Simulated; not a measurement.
# CaSb2 (P2_1/m): local probes and further properties, part 2 of 2

Aim: for CaSb2 (P2_1/m) in the cell below, make these runs: field gradients and densities at the nuclei; the cell as listed in the source, atoms relaxed.

DFT PBE, scalar-relativistic, plane waves, PAW. The steps go on from the part before.

## 3. The cell as listed in the source

The input, input.yaml:

```yaml
crystal:
  lattice:
    - [4.6967320623, 0.0, 0.0]
    - [0.0, 4.27080391, 0.0]
    - [-2.0292980619, 0.0, 8.7693030101]
  atoms:
    - { symbol: Ca, position: [0.4085669964, 0.25, 0.2913140474] }
    - { symbol: Ca, position: [0.5914330036, 0.75, 0.7086859526] }
    - { symbol: Sb, position: [0.7797718047, 0.25, 0.0148394217] }
    - { symbol: Sb, position: [0.2202281953, 0.75, 0.9851605783] }
    - { symbol: Sb, position: [0.0495529024, 0.25, 0.6212629872] }
    - { symbol: Sb, position: [0.9504470976, 0.75, 0.3787370128] }
basis:
  ecutwfc: 420
  ecutrho_ratio: 4
kpoints:
  mp_grid: { grid: [10, 10, 6] }
hamiltonian:
  xc: pbe
scf:
  occupations: { method: gaussian, width: 0.05 }
output:
  forces: true
  stress: true
  eigenvalues: true
  populations: true
  efg:
    contact_densities: true
    quadrupole_moments_barn: { Sb: -0.543, Ca: -0.0408 }
relax:
  f_tol: 0.01
  max_steps: 40
```

Launch:

```
$ dft run input.yaml --threads 4 --pin off --max-ram 10240MiB --backend cpu --events-out ev --progress --plain --runs-dir out
```

Standard output:

```text
Warning: output.stress: scf.convergence.dr2_threshold = 1e-7 eV (the SCF's general default) is looser than the 6e-10 eV advised for a printed stress (1e-10 eV for each atom of the cell: 6). What an SCF threshold leaves in a stress goes as its square root, and in the free energy as the threshold itself, and one threshold admits the most on a small cell: of the crystals measured, under no hybrid functional and no lock of the moments, on runs that ended without the residual-converged pass, on stresses that held no estimate of that error, the worst erred by over 100 MPa in a component at 1e-7 eV an atom and by under 5 at 1e-10. Every solve of this run answers to scf.convergence.dr2_threshold, and the tensor of one is reported: a single SCF on the reported geometry and on this run's grids (its basis.xc_grid and basis.ecutrho_ratio typed), with scf.convergence.dr2_threshold at 6e-10 eV or tighter, prints it and tightens no other solve. Else set scf.convergence.dr2_threshold to 6e-10 eV or tighter. The threshold is an SCF's pass mark: one that does not reach it within its budget of iterations ends unconverged, or closes short of it on a stop that the run arms, and scf.convergence.dr2_threshold's page says what that costs each kind of run
Warning: RAYON_NUM_THREADS=4 ignored (pool sized by the plan → 4); use --threads N
Sb: output.efg is read without spin–orbit coupling, which moves field gradients at and beside such atoms by some per cent and up to a factor of two; PAW files take it under magnetization.noncollinear and magnetization.spin_orbit
Engine: dft, aarch64-unknown-linux-gnu
Pseudopotentials: kind: paw
Pseudopotential: Ca, paw, valence charge 10, recommended cutoff 420 eV (normal), Ca.paw
Pseudopotential: Sb, paw, valence charge 15, recommended cutoff 420 eV (normal), Sb.paw
Functional definition: PBE
  parameter kappa = 0.804
  parameter beta = 0.06672455060314922
  exchange = pbe_x(kappa = kappa, mu = beta*pi^2/3)
  correlation = pbe_c(beta = beta)
Crystal: 6 atoms, lattice volume = 175.902 Å³
Basis set: ecut = 420 eV, 3437 PW (Γ), exchange–correlation on 64×60×128 points (8 copies of the dense FFT grid, shifted against one another)
Bands: 48, of which v1, the nominal top of the filled ones, is band 40 counted from 1 (39 counted from 0)
Symmetry: 4 space group operations
Space group: P21/m (ITA 11), of the structure as read, at distance tolerance 5.6e-5 Å
k-points: 192 of 600
Non-local potential: Ca, projectors of the file, l = 0: 3, l = 1: 2, l = 2: 2
Non-local potential: Sb, projectors of the file, l = 0: 2, l = 1: 2, l = 2: 2, l = 3: 2
PAW form: soft (Blöchl's): semilocal exchange-correlation on the pseudo side does not see the compensation charge
PAW one-centre angular grid: Ca, 110 points (default); XC on 64 Gauss nodes
PAW one-centre angular grid: Sb, 590 points (default); XC on 64 Gauss nodes
Initial density: superposition of atomic densities (neutral atoms: chi_scale 0, normalization atom), corrected by the library's trained network
Initial wavefunctions: pseudopotential atomic-orbital guess
Functional: x = pbe(κ = 0.804, μ = 0.2195149727645171), c = pbe(β = 0.06672455060314922)
SCF iter   1: F=—  HF=-29575.373103 eV  |F-HF|=—  |Δ(HF+E_count)|=         —  Δρ=1.43e-3  dr2=4.10e-3  ethr=1.77e-3  ⟨swp⟩=11.7  Hψ=46427  notcnv=0  defer=31
preconditioner: auto → Kerker (q_TF=auto, 2.393 Å⁻¹)  [metal: Δε(μ)=0.016 eV  Ē_g=6.820 eV  σ=0.050 eV  W_gap=0.18  n_scr=44 (ndim 8)  ℏωp=13.7 eV  f_vac=0.000  D(μ)=1.45/eV (n_scr^D=2)]
SCF iter   2: F=—  HF=-29575.375521 eV  |F-HF|=—  |Δ(HF+E_count)|=   2.42e-3  Δρ=9.09e-4  dr2=1.73e-3  ethr=5.12e-6  ⟨swp⟩=3.1  Hψ=16773  notcnv=0  defer=112
SCF iter   3: F=—  HF=-29575.375838 eV  |F-HF|=—  |Δ(HF+E_count)|=   3.17e-4  Δρ=2.52e-4  dr2=2.05e-4  ethr=2.16e-6  ⟨swp⟩=2.0  Hψ=10872  notcnv=0  defer=112
SCF iter   4: F=—  HF=-29575.375823 eV  |F-HF|=—  |Δ(HF+E_count)|=   1.51e-5  Δρ=1.03e-4  dr2=3.73e-5  ethr=2.56e-7  ⟨swp⟩=2.7  Hψ=14598  notcnv=0  defer=112
SCF iter   5: F=—  HF=-29575.375824 eV  |F-HF|=—  |Δ(HF+E_count)|=   1.25e-6  Δρ=3.43e-5  dr2=9.70e-6  ethr=4.66e-8  ⟨swp⟩=2.0  Hψ=9594  notcnv=0  defer=112
SCF iter   6: F=-29575.375822 eV  HF=-29575.375823 eV  |F-HF|=1.10e-6  |Δ(HF+E_count)|=   7.88e-7  Δρ=1.28e-5  dr2=1.48e-6  ethr=3.12e-9  ⟨swp⟩=9.5  Hψ=41420  notcnv=0
SCF 1 converged in 6 iterations: F = -29575.375822 eV  dr2 = 1.48e-6
relax step   1: F+E_penalty+E_count = -29575.37582229 eV  Δ(F+E_penalty+E_count) = +0.000e0 eV  max|allowed force component| = 1.183e-1 eV/Å  Δτ_max = 0.0000 Å  (6 SCF iters, dr2 threshold 2.50e-6 eV, accepted)
Initial density: handed on by an earlier stage of this run
Initial wavefunctions: those handed on with the density
iter 1 solved again at ethr=3.39e-5 eV; its pass at ethr=3.10e-3 eV (dr2=2.71e-2 eV) is discarded
SCF iter   1: F=—  HF=-29575.387077 eV  |F-HF|=—  |Δ(HF+E_count)|=         —  Δρ=1.79e-3  dr2=2.80e-2  ethr=3.39e-5  ⟨swp⟩=2.0  Hψ=26457  notcnv=0  defer=562
preconditioner: auto → Kerker (q_TF=auto, 2.393 Å⁻¹)  [metal: Δε(μ)=0.020 eV  Ē_g=6.860 eV  σ=0.050 eV  W_gap=0.22  n_scr=44 (ndim 8)  ℏωp=13.7 eV  f_vac=0.000  D(μ)=1.49/eV (n_scr^D=2)]
SCF iter   2: F=—  HF=-29575.384535 eV  |F-HF|=—  |Δ(HF+E_count)|=   2.54e-3  Δρ=1.11e-3  dr2=1.44e-2  ethr=3.39e-5  ⟨swp⟩=1.0  Hψ=8652  notcnv=0  defer=562
SCF iter   3: F=—  HF=-29575.382116 eV  |F-HF|=—  |Δ(HF+E_count)|=   2.42e-3  Δρ=2.80e-4  dr2=8.46e-4  ethr=1.81e-5  ⟨swp⟩=2.0  Hψ=9791  notcnv=0  defer=562
SCF iter   4: F=—  HF=-29575.382023 eV  |F-HF|=—  |Δ(HF+E_count)|=   9.29e-5  Δρ=1.47e-4  dr2=9.20e-5  ethr=1.06e-6  ⟨swp⟩=2.0  Hψ=10056  notcnv=0  defer=562
SCF iter   5: F=—  HF=-29575.382018 eV  |F-HF|=—  |Δ(HF+E_count)|=   5.30e-6  Δρ=3.75e-5  dr2=7.71e-6  ethr=1.15e-7  ⟨swp⟩=2.5  Hψ=13738  notcnv=0  defer=562
SCF iter   6: F=—  HF=-29575.382018 eV  |F-HF|=—  |Δ(HF+E_count)|=   5.06e-7  Δρ=1.69e-5  dr2=1.08e-6  ethr=9.64e-9  ⟨swp⟩=2.9  Hψ=15818  notcnv=0  defer=562
SCF iter   7: F=-29575.382018 eV  HF=-29575.382018 eV  |F-HF|=1.89e-8  |Δ(HF+E_count)|=   3.93e-8  Δρ=5.45e-6  dr2=9.54e-8  ethr=1.09e-9  ⟨swp⟩=13.5  Hψ=41345  notcnv=0
SCF 2 converged in 7 iterations: F = -29575.382018 eV  dr2 = 9.54e-8
relax step   2: F+E_penalty+E_count = -29575.38201763 eV  Δ(F+E_penalty+E_count) = -6.195e-3 eV  max|allowed force component| = 6.217e-2 eV/Å  Δτ_max = 0.0327 Å  (7 SCF iters, dr2 threshold 8.74e-7 eV, accepted)
SCF iter   1: F=—  HF=-29575.383783 eV  |F-HF|=—  |Δ(HF+E_count)|=         —  Δρ=8.18e-4  dr2=2.35e-3  ethr=7.24e-5  ⟨swp⟩=3.1  Hψ=16241  notcnv=0  defer=557
preconditioner: auto → Kerker (q_TF=auto, 2.393 Å⁻¹)  [metal: Δε(μ)=0.008 eV  Ē_g=6.844 eV  σ=0.050 eV  W_gap=0.09  n_scr=44 (ndim 8)  ℏωp=13.7 eV  f_vac=0.000  D(μ)=1.32/eV (n_scr^D=2)]
SCF iter   2: F=—  HF=-29575.383426 eV  |F-HF|=—  |Δ(HF+E_count)|=   3.57e-4  Δρ=4.84e-4  dr2=9.98e-4  ethr=2.94e-6  ⟨swp⟩=1.4  Hψ=10986  notcnv=0  defer=557
SCF iter   3: F=—  HF=-29575.383149 eV  |F-HF|=—  |Δ(HF+E_count)|=   2.77e-4  Δρ=9.66e-5  dr2=7.02e-5  ethr=1.25e-6  ⟨swp⟩=2.0  Hψ=12114  notcnv=0  defer=557
SCF iter   4: F=—  HF=-29575.383139 eV  |F-HF|=—  |Δ(HF+E_count)|=   9.93e-6  Δρ=4.38e-5  dr2=8.92e-6  ethr=8.77e-8  ⟨swp⟩=2.0  Hψ=10444  notcnv=0  defer=557
SCF iter   5: F=—  HF=-29575.383140 eV  |F-HF|=—  |Δ(HF+E_count)|=   1.75e-7  Δρ=1.28e-5  dr2=8.67e-7  ethr=1.11e-8  ⟨swp⟩=2.3  Hψ=11349  notcnv=0  defer=557
SCF iter   6: F=-29575.383139 eV  HF=-29575.383140 eV  |F-HF|=9.63e-8  |Δ(HF+E_count)|=   3.36e-8  Δρ=5.53e-6  dr2=1.90e-7  ethr=3.02e-10  ⟨swp⟩=12.8  Hψ=40680  notcnv=0
SCF 3 converged in 6 iterations: F = -29575.383139 eV  dr2 = 1.90e-7
relax step   3: F+E_penalty+E_count = -29575.38313942 eV  Δ(F+E_penalty+E_count) = -1.122e-3 eV  max|allowed force component| = 2.023e-2 eV/Å  Δτ_max = 0.0157 Å  (6 SCF iters, dr2 threshold 2.42e-7 eV, accepted)
SCF iter   1: F=—  HF=-29575.383672 eV  |F-HF|=—  |Δ(HF+E_count)|=         —  Δρ=4.36e-4  dr2=1.20e-3  ethr=7.19e-6  ⟨swp⟩=3.0  Hψ=17211  notcnv=0  defer=553
preconditioner: auto → Kerker (q_TF=auto, 2.393 Å⁻¹)  [metal: Δε(μ)=0.023 eV  Ē_g=6.838 eV  σ=0.050 eV  W_gap=0.25  n_scr=44 (ndim 8)  ℏωp=13.7 eV  f_vac=0.000  D(μ)=1.40/eV (n_scr^D=2)]
SCF iter   2: F=—  HF=-29575.383532 eV  |F-HF|=—  |Δ(HF+E_count)|=   1.41e-4  Δρ=2.62e-4  dr2=5.80e-4  ethr=1.50e-6  ⟨swp⟩=1.0  Hψ=10756  notcnv=0  defer=551
SCF iter   3: F=—  HF=-29575.383417 eV  |F-HF|=—  |Δ(HF+E_count)|=   1.15e-4  Δρ=5.75e-5  dr2=4.20e-5  ethr=7.25e-7  ⟨swp⟩=2.0  Hψ=11559  notcnv=0  defer=551
SCF iter   4: F=—  HF=-29575.383414 eV  |F-HF|=—  |Δ(HF+E_count)|=   3.35e-6  Δρ=3.12e-5  dr2=5.30e-6  ethr=5.25e-8  ⟨swp⟩=2.0  Hψ=9570  notcnv=0  defer=551
SCF iter   5: F=—  HF=-29575.383413 eV  |F-HF|=—  |Δ(HF+E_count)|=   2.91e-7  Δρ=7.87e-6  dr2=2.87e-7  ethr=6.63e-9  ⟨swp⟩=2.0  Hψ=10353  notcnv=0  defer=551
SCF iter   6: F=-29575.383413 eV  HF=-29575.383414 eV  |F-HF|=1.69e-8  |Δ(HF+E_count)|=   1.60e-8  Δρ=3.42e-6  dr2=4.25e-8  ethr=1.25e-10  ⟨swp⟩=12.2  Hψ=39174  notcnv=0
SCF 4 converged in 6 iterations: F = -29575.383413 eV  dr2 = 4.25e-8
relax step   4: F+E_penalty+E_count = -29575.38341349 eV  Δ(F+E_penalty+E_count) = -2.741e-4 eV  max|allowed force component| = 7.442e-3 eV/Å  Δτ_max = 0.0074 Å  (6 SCF iters, accepted)
SCF converged after 6 iterations
Free energy (F): -29575.383413 eV
Harris-Foulkes:  -29575.383414 eV  (|F-HF|=1.69e-8)
Internal energy: -29575.381699 eV  (E = F + TS)
E sigma→0 (E₀):  -29575.382556 eV
Entropy (-TS):   -0.001714 eV (-0.286 meV/atom)
Fermi energy:    9.480144 eV
--- Per-component energies (eV) ---
  E_band       = -947.875574
  E_kinetic    = 1384.708609
  E_local      = -7887.833666  (includes V_loc(G=0)·N_el)
  E_nonlocal   = 1576.384873
  E_hartree    = 3408.474379
  E_xc         = -829.220227
  E_vxc        = -728.804284  (∫ρ·V_xc dr)
  E_paw        = -20019.330742  (= ΣΔE_a)
  E_vpaw       = -2109.284366  (= ΣTr[D̂ρ^β])
  E_aug_tail   = -0.000019  (compensation charges beyond the density's cutoff)
  E_ewald      = -7208.564907
  E_smearing   = -0.001714  (= −TS)
  E_closure    = -0.000000  (closes the sum)
  Σ components = -29575.383413   (vs F -29575.383413, Δ=0.00e0)
--- Forces (eV/Å), atoms counted from 1 ---
  atom   1  Ca    -0.00259000    -0.00000000     0.00744220
  atom   2  Ca     0.00259000     0.00000000    -0.00744220
  atom   3  Sb     0.00351210    -0.00000000     0.00112497
  atom   4  Sb    -0.00351210     0.00000000    -0.00112497
  atom   5  Sb     0.00460503     0.00000000    -0.00259574
  atom   6  Sb    -0.00460503    -0.00000000     0.00259574
  max |Σ_I F_I| component: 8.67e-19 eV/Å
--- Stress (GPa, compression-positive) ---
       -0.121887      -0.000000      -0.188122
       -0.000000      -0.203532      -0.000000
       -0.188123      -0.000000      -0.682056
  P = ⅓ Tr σ = -0.3358 GPa (-3.358 kbar)
--- PAW observables at the nuclei: V_zz in 10²¹ V/m², potentials from the cell's mean, atoms counted from 1 ---
  atom   1  Ca V_zz =    +0.791018   η = 0.3920   by run symmetry: allowed   C_q = -0.7804 MHz
            electrostatic potential = -2216.141724 V   contact ρ = 41253.269950 e/Å³
  atom   2  Ca V_zz =    +0.791018   η = 0.3920   by run symmetry: allowed   C_q = -0.7804 MHz
            electrostatic potential = -2216.141724 V   contact ρ = 41253.269950 e/Å³
  atom   3  Sb V_zz =   -31.475413   η = 0.0427   by run symmetry: allowed   C_q = +413.2622 MHz
            electrostatic potential = -8408.884108 V   contact ρ = 1350107.361687 e/Å³
  atom   4  Sb V_zz =   -31.475413   η = 0.0427   by run symmetry: allowed   C_q = +413.2622 MHz
            electrostatic potential = -8408.884108 V   contact ρ = 1350107.361687 e/Å³
  atom   5  Sb V_zz =   -39.334808   η = 0.2736   by run symmetry: allowed   C_q = +516.4535 MHz
            electrostatic potential = -8408.803719 V   contact ρ = 1350099.771912 e/Å³
  atom   6  Sb V_zz =   -39.334808   η = 0.2736   by run symmetry: allowed   C_q = +516.4535 MHz
            electrostatic potential = -8408.803719 V   contact ρ = 1350099.771912 e/Å³
--- Band table (eV; the first three rows and the last of 192) ---
  k-point 0: bands = ["-31.9617", "-31.9603", "-19.6878", "-19.6344", "-19.5867", "-19.5579", "-19.5227", "-19.5076", "-19.4892", "-19.4848", "-19.4570", "-19.4557", "-19.4494", "-19.4343", "-19.3943", "-19.3933", "-19.3896", "-19.3801", "-19.3698", "-19.3561", "-19.3550", "-19.3020", "-13.0223", "-12.9950", "-12.9943", "-12.9911", "-12.9474", "-12.9410", "-2.0532", "-1.2414", "1.1846", "3.1140", "6.1696", "6.3564", "6.8921", "7.0806", "7.1449", "7.4358", "8.9951", "9.8617", "9.8891", "10.6061", "10.8960", "10.9748", "11.7347", "12.1268", "12.3118", "12.5361"]
  k-point 1: bands = ["-31.9617", "-31.9603", "-19.6878", "-19.6344", "-19.5867", "-19.5579", "-19.5227", "-19.5076", "-19.4892", "-19.4848", "-19.4570", "-19.4558", "-19.4494", "-19.4343", "-19.3943", "-19.3933", "-19.3896", "-19.3800", "-19.3698", "-19.3561", "-19.3550", "-19.3020", "-13.0214", "-12.9954", "-12.9949", "-12.9909", "-12.9473", "-12.9411", "-2.0156", "-1.3157", "1.2765", "3.0968", "5.9340", "6.1750", "6.9152", "7.1463", "7.3994", "7.5527", "9.0008", "9.7995", "9.8068", "10.6622", "11.0127", "11.0336", "11.7196", "12.1625", "12.2994", "12.4414"]
  k-point 2: bands = ["-31.9616", "-31.9603", "-19.6878", "-19.6344", "-19.5867", "-19.5580", "-19.5226", "-19.5075", "-19.4891", "-19.4848", "-19.4570", "-19.4559", "-19.4494", "-19.4343", "-19.3942", "-19.3934", "-19.3898", "-19.3799", "-19.3698", "-19.3560", "-19.3550", "-19.3020", "-13.0195", "-12.9972", "-12.9954", "-12.9906", "-12.9470", "-12.9414", "-1.9104", "-1.4882", "1.4673", "3.0526", "5.4672", "6.1679", "6.9745", "7.1689", "7.3144", "8.1630", "8.9103", "9.7051", "9.8344", "10.7524", "10.7826", "11.3186", "11.8213", "12.2576", "12.3405", "12.4655"]
  k-point 191: bands = ["-31.9591", "-31.9591", "-19.6134", "-19.6134", "-19.5924", "-19.5924", "-19.5042", "-19.5042", "-19.4919", "-19.4919", "-19.4731", "-19.4731", "-19.4492", "-19.4492", "-19.4070", "-19.4070", "-19.3982", "-19.3982", "-19.3519", "-19.3519", "-19.3167", "-19.3167", "-13.0045", "-13.0045", "-13.0028", "-13.0028", "-12.9745", "-12.9745", "0.2034", "0.2034", "0.5872", "0.5872", "4.6633", "4.6633", "5.9958", "5.9958", "6.7333", "6.7333", "7.7794", "7.7794", "10.7145", "10.7145", "11.8189", "11.8189", "12.6939", "12.6939", "13.1739", "13.1739"]
--- Relaxed structure (4 steps of the walk, 4 accepted, 0 SCFs on fresh bases) ---
  F+E_penalty+E_count = -29575.38341349 eV   max|allowed force component| = 7.442e-3 eV/Å
  atoms:
    - { symbol: Ca, position: [0.4020807406114109, 0.24999999999999997, 0.28832624205388985] }
    - { symbol: Ca, position: [0.5979192593885889, 0.7499999999999999, 0.7116737579461101] }
    - { symbol: Sb, position: [0.7842011969665641, 0.24999999999999997, 0.015914488951398006] }
    - { symbol: Sb, position: [0.2157988030334358, 0.7499999999999999, 0.984085511048602] }
    - { symbol: Sb, position: [0.05582019638016711, 0.24999999999999997, 0.6191218643503252] }
    - { symbol: Sb, position: [0.944179803619833, 0.7499999999999999, 0.3808781356496746] }
--- Löwdin populations: 6 sites ---
  site symbol       q [e]
     0     Ca      8.4274
     1     Ca      8.4274
     2     Sb     15.4716
     3     Sb     15.4716
     4     Sb     15.6767
     5     Sb     15.6767
  spilling = 0.010606 (of n_electrons = 80.000000)
```

Wall time 90 s (4 threads of Arm Neoverse V1, shared host); peak memory 1.3 GiB.

The steps of the relaxation:

```csv
step,energy from step 1 (meV/atom),largest force component (eV/Å)
1,0.0,0.118
2,-1.0,0.062
3,-1.2,0.020
4,-1.3,0.007
```

Step 1 is the start. The run keeps the 4 symmetry operations that it found, so it can't reach a distortion that breaks them.

Result: volume 29.317 Å³/atom, pressure -0.34 GPa, no gap.

```csv
site,Vzz (10²¹ V/m²),η,isotope,CQ (MHz)
Ca1,0.791,0.39,43Ca,-0.78
Ca2,0.791,0.39,43Ca,-0.78
Sb3,-31.475,0.04,121Sb,413.26
Sb4,-31.475,0.04,121Sb,413.26
Sb5,-39.335,0.27,121Sb,516.45
Sb6,-39.335,0.27,121Sb,516.45
```

## 4. Outcome

The summary covers parts 1 to 2.

```
                            quantity                      value
              largest field gradient  -38.21 × 10²¹ V/m² at Sb5
largest field gradient (listed cell)  -39.33 × 10²¹ V/m² at Sb5
         pressure at the listed cell                   -0.3 GPa
```

What this shows: At the listed cell this level shows -0.3 GPa: it wants a smaller volume, 28.83 against 29.32 Å³/atom. Spin–orbit coupling is left out, though the cell holds Sb; it can open a gap where p bands cross.
